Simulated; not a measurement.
# FeCo3: convergence and cost, part 3 of 4

The task, for FeCo3: see how the k-point mesh on the displaced cell moves the results.

DFT PBE, scalar-relativistic, plane waves, PAW. The steps go on from the part before.

**5. K-point mesh on the displaced cell: 4×4×4**

File input.yaml:

```yaml
crystal:
  lattice:
    - [3.5721540735, -0.0275255438, -0.0181245131]
    - [-0.0275255438, 3.5689489459, -0.0232513138]
    - [-0.0181245131, -0.0232513138, 3.507546981]
  atoms:
    - { symbol: Fe, position: [0.0260725471, 0.0326027914, -0.0477834004], spin: 2.67 }
    - { symbol: Co, position: [0.4579454134, 0.4883795985, -0.0513251958], spin: 1.78 }
    - { symbol: Co, position: [0.5097400828, -0.0474838799, 0.5185504739], spin: 1.78 }
    - { symbol: Co, position: [0.0107045508, 0.4478103975, 0.4990532067], spin: 1.75 }
basis:
  ecutwfc: 420
kpoints:
  mp_grid: { grid: [4, 4, 4] }
hamiltonian:
  xc: pbe
scf:
  occupations: { method: gaussian, width: 0.1 }
output:
  forces: true
  stress: true
  eigenvalues: true
  populations: true
magnetization:
  spin_polarized: true
```

The run is started by

```sh
dft run input.yaml --threads 1 --pin off --max-ram 2560MiB --backend cpu --events-out ev --progress --plain --runs-dir out
```

Standard output:

```text
Warning: RAYON_NUM_THREADS=1 ignored (pool sized by the plan → 1); use --threads N
Engine: dft, aarch64-unknown-linux-gnu
Pseudopotentials: kind: paw
Pseudopotential: Fe, paw, valence charge 16, recommended cutoff 420 eV (normal), Fe.paw
Pseudopotential: Co, paw, valence charge 17, recommended cutoff 420 eV (normal), Co.paw
Functional definition: PBE
  parameter kappa = 0.804
  parameter beta = 0.06672455060314922
  exchange = pbe_x(kappa = kappa, mu = beta*pi^2/3)
  correlation = pbe_c(beta = beta)
Crystal: 4 atoms, lattice volume = 44.711 Å³
Basis set: ecut = 420 eV, 877 PW (Γ), exchange–correlation on 48×48×48 points (8 copies of the dense FFT grid, shifted against one another)
Bands: 45, of which v1, the nominal top of the filled ones, is band 34 counted from 1 (33 counted from 0)
Symmetry: 1 space group operations
Space group: P1 (ITA 1), of the structure as read, at distance tolerance 3.5e-5 Å
Magnetic group: BNS 1.1 (UNI 1), of the structure as read, at distance tolerance 3.5e-5 Å
k-points: 36 of 64 (time reversal used)
Non-local potential: Fe, projectors of the file, l = 0: 3, l = 1: 2, l = 2: 3, l = 3: 1
Non-local potential: Co, projectors of the file, l = 0: 3, l = 1: 2, l = 2: 3, l = 3: 1
PAW form: soft (Blöchl's): semilocal exchange-correlation on the pseudo side does not see the compensation charge
PAW one-centre angular grid: Fe, 590 points (default); XC on 64 Gauss nodes
PAW one-centre angular grid: Co, 590 points (default); XC on 64 Gauss nodes
Initial density: superposition of atomic densities (chi_scale 0.1, normalization cell)
Starting moments: Σ|m| = 7.98 μB on 4 of 4 sites
Initial wavefunctions: pseudopotential atomic-orbital guess
Functional: x = pbe(κ = 0.804, μ = 0.2195149727645171), c = pbe(β = 0.06672455060314922)
SCF iter   1: F=—  HF=-19856.518125 eV  |F-HF|=—  |Δ(HF+E_count)|=         —  Δρ=8.02e-2 (↑8.02e-2 ↓6.24e-2)  dr2=4.66e0  dr2_m=4.12e-1  M=6.390 μB ∫|m|=6.567 μB  β_m=0.30  ethr=3.10e-3  ⟨swp⟩=6.3  Hψ=10739  notcnv=0  defer=30
Mixer restart at iter 1: flushing history
preconditioner: auto → Kerker (q_TF=auto, 2.919 Å⁻¹)  [metal: Δε(μ)=0.006 eV  Ē_g=8.033 eV  σ=0.100 eV  W_gap=0.03  n_scr=18 (ndim 8)  ℏωp=32.9 eV  f_vac=0.000  D(μ)=6.63/eV (n_scr^D=92)]
spin=Collinear: Kerker preconditioning applied to the charge; magnetization (m = ρ↑ − ρ↓) channel mixes plain (no charge-response kernel on spin).
SCF iter   2: F=—  HF=-19855.205545 eV  |F-HF|=—  |Δ(HF+E_count)|=    1.31e0  Δρ=4.78e-2 (↑2.57e-2 ↓4.78e-2)  dr2=6.40e-1  dr2_m=4.74e-1  M=7.451 μB ∫|m|=7.686 μB  β_m=0.33  ethr=3.10e-3  ⟨swp⟩=2.4  Hψ=5345  notcnv=0  defer=259
SCF iter   3: F=—  HF=-19856.155360 eV  |F-HF|=—  |Δ(HF+E_count)|=   9.50e-1  Δρ=3.51e-2 (↑3.51e-2 ↓3.23e-2)  dr2=3.36e-1  dr2_m=4.06e-1  M=7.641 μB ∫|m|=7.926 μB  β_m=0.53  ethr=9.55e-4  ⟨swp⟩=2.0  Hψ=3752  notcnv=0  defer=259
SCF iter   4: F=—  HF=-19857.637229 eV  |F-HF|=—  |Δ(HF+E_count)|=    1.48e0  Δρ=2.16e-2 (↑2.16e-2 ↓9.75e-3)  dr2=2.11e-1  dr2_m=6.59e-2  M=7.557 μB ∫|m|=7.965 μB  β_m=0.83  ethr=5.02e-4  ⟨swp⟩=2.4  Hψ=5186  notcnv=0  defer=259
SCF iter   5: F=—  HF=-19857.970922 eV  |F-HF|=—  |Δ(HF+E_count)|=   3.34e-1  Δρ=1.01e-2 (↑7.38e-3 ↓1.01e-2)  dr2=4.03e-2  dr2_m=1.61e-2  M=7.458 μB ∫|m|=7.943 μB  β_m=0.71  ethr=3.15e-4  ⟨swp⟩=2.0  Hψ=6673  notcnv=0  defer=257
SCF iter   6: F=—  HF=-19857.963784 eV  |F-HF|=—  |Δ(HF+E_count)|=   7.14e-3  Δρ=3.26e-3 (↑2.45e-3 ↓3.26e-3)  dr2=4.38e-3  dr2_m=1.84e-3  M=7.433 μB ∫|m|=7.929 μB  β_m=0.76  ethr=6.01e-5  ⟨swp⟩=2.0  Hψ=5414  notcnv=0  defer=257
SCF iter   7: F=—  HF=-19857.962268 eV  |F-HF|=—  |Δ(HF+E_count)|=   1.52e-3  Δρ=3.23e-3 (↑1.46e-3 ↓3.23e-3)  dr2=5.31e-3  dr2_m=4.36e-4  M=7.455 μB ∫|m|=7.956 μB  β_m=0.88  ethr=6.54e-6  ⟨swp⟩=2.0  Hψ=5125  notcnv=0  defer=257
SCF iter   8: F=—  HF=-19857.965151 eV  |F-HF|=—  |Δ(HF+E_count)|=   2.88e-3  Δρ=1.06e-3 (↑1.06e-3 ↓9.70e-4)  dr2=7.71e-4  dr2_m=1.11e-4  M=7.460 μB ∫|m|=7.959 μB  β_m=0.93  ethr=6.54e-6  ⟨swp⟩=2.1  Hψ=4387  notcnv=0  defer=257
SCF iter   9: F=—  HF=-19857.965065 eV  |F-HF|=—  |Δ(HF+E_count)|=   8.66e-5  Δρ=6.86e-4 (↑6.64e-4 ↓6.86e-4)  dr2=2.79e-4  dr2_m=6.73e-5  M=7.462 μB ∫|m|=7.962 μB  β_m=0.74  ethr=1.15e-6  ⟨swp⟩=2.0  Hψ=5533  notcnv=0  defer=257
SCF iter  10: F=—  HF=-19857.965040 eV  |F-HF|=—  |Δ(HF+E_count)|=   2.44e-5  Δρ=4.07e-4 (↑2.75e-4 ↓4.07e-4)  dr2=4.18e-5  dr2_m=3.23e-5  M=7.463 μB ∫|m|=7.963 μB  β_m=0.71  ethr=4.17e-7  ⟨swp⟩=2.0  Hψ=4466  notcnv=0  defer=257
SCF iter  11: F=—  HF=-19857.965047 eV  |F-HF|=—  |Δ(HF+E_count)|=   7.30e-6  Δρ=1.26e-4 (↑1.25e-4 ↓1.26e-4)  dr2=1.50e-5  dr2_m=2.55e-6  M=7.461 μB ∫|m|=7.961 μB  β_m=0.86  ethr=6.24e-8  ⟨swp⟩=2.0  Hψ=4288  notcnv=0  defer=257
SCF iter  12: F=—  HF=-19857.965046 eV  |F-HF|=—  |Δ(HF+E_count)|=   1.13e-6  Δρ=4.27e-5 (↑3.85e-5 ↓4.27e-5)  dr2=1.69e-6  dr2_m=1.28e-7  M=7.461 μB ∫|m|=7.962 μB  β_m=0.87  ethr=2.24e-8  ⟨swp⟩=2.0  Hψ=4283  notcnv=0  defer=257
SCF iter  13: F=—  HF=-19857.965047 eV  |F-HF|=—  |Δ(HF+E_count)|=   5.87e-7  Δρ=3.12e-5 (↑2.13e-5 ↓3.12e-5)  dr2=7.25e-7  dr2_m=5.86e-8  M=7.461 μB ∫|m|=7.962 μB  β_m=0.89  ethr=2.52e-9  ⟨swp⟩=2.0  Hψ=4445  notcnv=0  defer=257
SCF iter  14: F=—  HF=-19857.965047 eV  |F-HF|=—  |Δ(HF+E_count)|=   8.30e-8  Δρ=2.45e-5 (↑1.90e-5 ↓2.45e-5)  dr2=4.83e-7  dr2_m=8.05e-9  M=7.461 μB ∫|m|=7.962 μB  β_m=0.68  ethr=1.08e-9  ⟨swp⟩=2.2  Hψ=4926  notcnv=0  defer=257
SCF iter  15: F=—  HF=-19857.965047 eV  |F-HF|=—  |Δ(HF+E_count)|=   6.24e-8  Δρ=6.72e-6 (↑3.31e-6 ↓6.72e-6)  dr2=2.67e-8  dr2_m=2.62e-9  M=7.461 μB ∫|m|=7.962 μB  β_m=0.83  ethr=7.22e-10  ⟨swp⟩=2.0  Hψ=4296  notcnv=0  defer=257
SCF iter  16: F=-19857.965047 eV  HF=-19857.965047 eV  |F-HF|=4.98e-8  |Δ(HF+E_count)|=   5.24e-9  Δρ=9.26e-6 (↑2.85e-6 ↓9.26e-6)  dr2=5.45e-8  dr2_m=4.79e-9  M=7.461 μB ∫|m|=7.962 μB  ethr=3.99e-11  ⟨swp⟩=7.1  Hψ=12655  notcnv=0
SCF 1 converged in 16 iterations: F = -19857.965047 eV  dr2 = 5.45e-8
SCF converged after 16 iterations
Magnetization: 7.4613 μB (37.2306 up, 29.7694 down)
Absolute magnetization: 7.9640 μB (∫|ρ↑−ρ↓|, with the PAW one-centre terms)
Spin contamination: 0.1258 ħ² per cell (⟨S²⟩ above its minimum at these occupations)
Per-site moments (μB) at R_I (Å): [(2.491967358751642, 0.9026353136228679), (1.6979143789005144, 0.9177801464800552), (1.7034263539854075, 0.9330594689074678), (1.6738930311893647, 0.9026353136228679)]
Free energy (F): -19857.965047 eV
Harris-Foulkes:  -19857.965047 eV  (|F-HF|=4.98e-8)
Internal energy: -19857.940012 eV  (E = F + TS)
E sigma→0 (E₀):  -19857.952529 eV
Entropy (-TS):   -0.025035 eV (-6.259 meV/atom)
Fermi energy:    18.261427 eV
--- Per-component energies (eV) ---
  E_band       = -968.788448
  E_kinetic    = 1715.453507
  E_local      = -10936.111960  (includes V_loc(G=0)·N_el)
  E_nonlocal   = 1586.074374
  E_hartree    = 4602.888979
  E_xc         = -595.247434
  E_vxc        = -767.828126  (∫ρ·V_xc dr)
  E_paw        = -5916.158436  (= ΣΔE_a)
  E_vpaw       = -1772.146847  (= ΣTr[D̂ρ^β])
  E_aug_tail   = 0.001096  (compensation charges beyond the density's cutoff)
  E_ewald      = -10314.840140
  E_smearing   = -0.025035  (= −TS)
  E_closure    = -0.000000  (closes the sum)
  Σ components = -19857.965047   (vs F -19857.965047, Δ=0.00e0)
--- Forces (eV/Å), atoms counted from 1 ---
  atom   1  Fe    -1.39969199    -2.31377324     2.00286279
  atom   2  Co     2.12983543     0.35072278     1.85377025
  atom   3  Co     0.31199392     0.33776403    -1.99038964
  atom   4  Co    -1.04208769     1.62532885    -1.86631754
  max |Σ_I F_I| component: 7.41e-5 eV/Å
--- Stress (GPa, compression-positive) ---
       10.161814       4.805804       2.516481
        4.805806      12.400714      -3.295901
        2.516477      -3.295902      11.769911
  P = ⅓ Tr σ = 11.4441 GPa (114.441 kbar)
--- Band table (eV; the first three rows and the last of 72) ---
  k-point 0 ↑: bands = ["-77.7367", "-77.6559", "-77.6434", "-69.9656", "-41.1401", "-41.0782", "-41.0701", "-40.9569", "-40.9164", "-40.9001", "-40.8595", "-40.8254", "-40.7933", "-36.0558", "-36.0099", "-35.9865", "9.4696", "12.9723", "13.0845", "13.2133", "13.5689", "13.7774", "13.8479", "15.4843", "15.7428", "15.8753", "16.5749", "16.6955", "17.3078", "17.3469", "17.5730", "17.6962", "17.7693", "17.8254", "17.8900", "18.0538", "18.2028", "20.8983", "21.1366", "21.4189", "27.1973", "27.3708", "27.7848", "32.5643", "32.9517"]
  k-point 1 ↑: bands = ["-77.7320", "-77.6602", "-77.6435", "-69.9656", "-41.1278", "-41.0670", "-41.0536", "-40.9676", "-40.9323", "-40.9021", "-40.8587", "-40.8348", "-40.7988", "-36.0561", "-36.0119", "-35.9885", "10.2802", "13.1379", "13.3609", "13.5299", "13.7675", "14.0453", "14.1759", "15.3363", "15.8564", "15.9708", "16.1437", "16.3640", "16.6175", "16.8024", "17.1739", "17.3249", "17.4963", "17.5973", "17.7602", "17.8050", "18.1726", "18.6143", "22.7038", "22.7779", "27.2186", "27.5511", "30.1780", "30.5228", "31.3939"]
  k-point 2 ↑: bands = ["-77.7265", "-77.6653", "-77.6435", "-69.9656", "-41.1141", "-41.0526", "-41.0321", "-40.9764", "-40.9577", "-40.9056", "-40.8624", "-40.8390", "-40.8051", "-36.0563", "-36.0142", "-35.9903", "12.0842", "12.4590", "13.8249", "13.8983", "14.0985", "14.5792", "14.6445", "14.9305", "15.2166", "15.4694", "15.7458", "16.0851", "16.3593", "16.7221", "16.7975", "16.9225", "17.0692", "17.1881", "17.2151", "17.5645", "17.7932", "18.1479", "25.0111", "25.5357", "26.5200", "26.8627", "28.0618", "28.4419", "29.8942"]
  k-point 35 ↓: bands = ["-75.6332", "-75.5981", "-75.5678", "-66.9690", "-39.1625", "-39.0843", "-39.0373", "-38.9871", "-38.8428", "-38.8311", "-38.8025", "-38.7980", "-38.7889", "-33.1260", "-33.0870", "-33.0768", "14.0962", "14.1662", "14.2479", "14.3351", "16.8837", "17.1011", "17.1841", "17.2524", "17.3061", "17.4709", "17.5700", "17.7183", "18.0041", "18.1067", "18.2859", "18.3415", "19.4148", "19.5288", "19.6305", "19.9343", "20.0658", "20.1658", "20.2288", "20.4078", "25.0681", "25.2305", "25.5085", "25.7713", "39.3791"]
--- Löwdin populations: 4 sites ---
  site symbol       q [e]    m [muB]
     0     Fe     15.8089     2.6178
     1     Co     16.7697     1.7019
     2     Co     16.7716     1.6998
     3     Co     16.7735     1.6811
  spilling = 0.013079 (of n_electrons = 67.000000)
```

Run time: 24 s. Hardware: 1 thread of Arm Neoverse V2, shared host; peak memory 0.44 GiB.

Read-out: -4964.4881 eV/atom at zero smearing, pressure 11.44 GPa, largest force 3.365 eV/Å and no gap on the mesh. Site moments in spheres: Fe +2.49, Co +1.70 (×2), Co +1.67 μB; cell moment 7.46 μB.

(Part 3 of 4 ends here.)
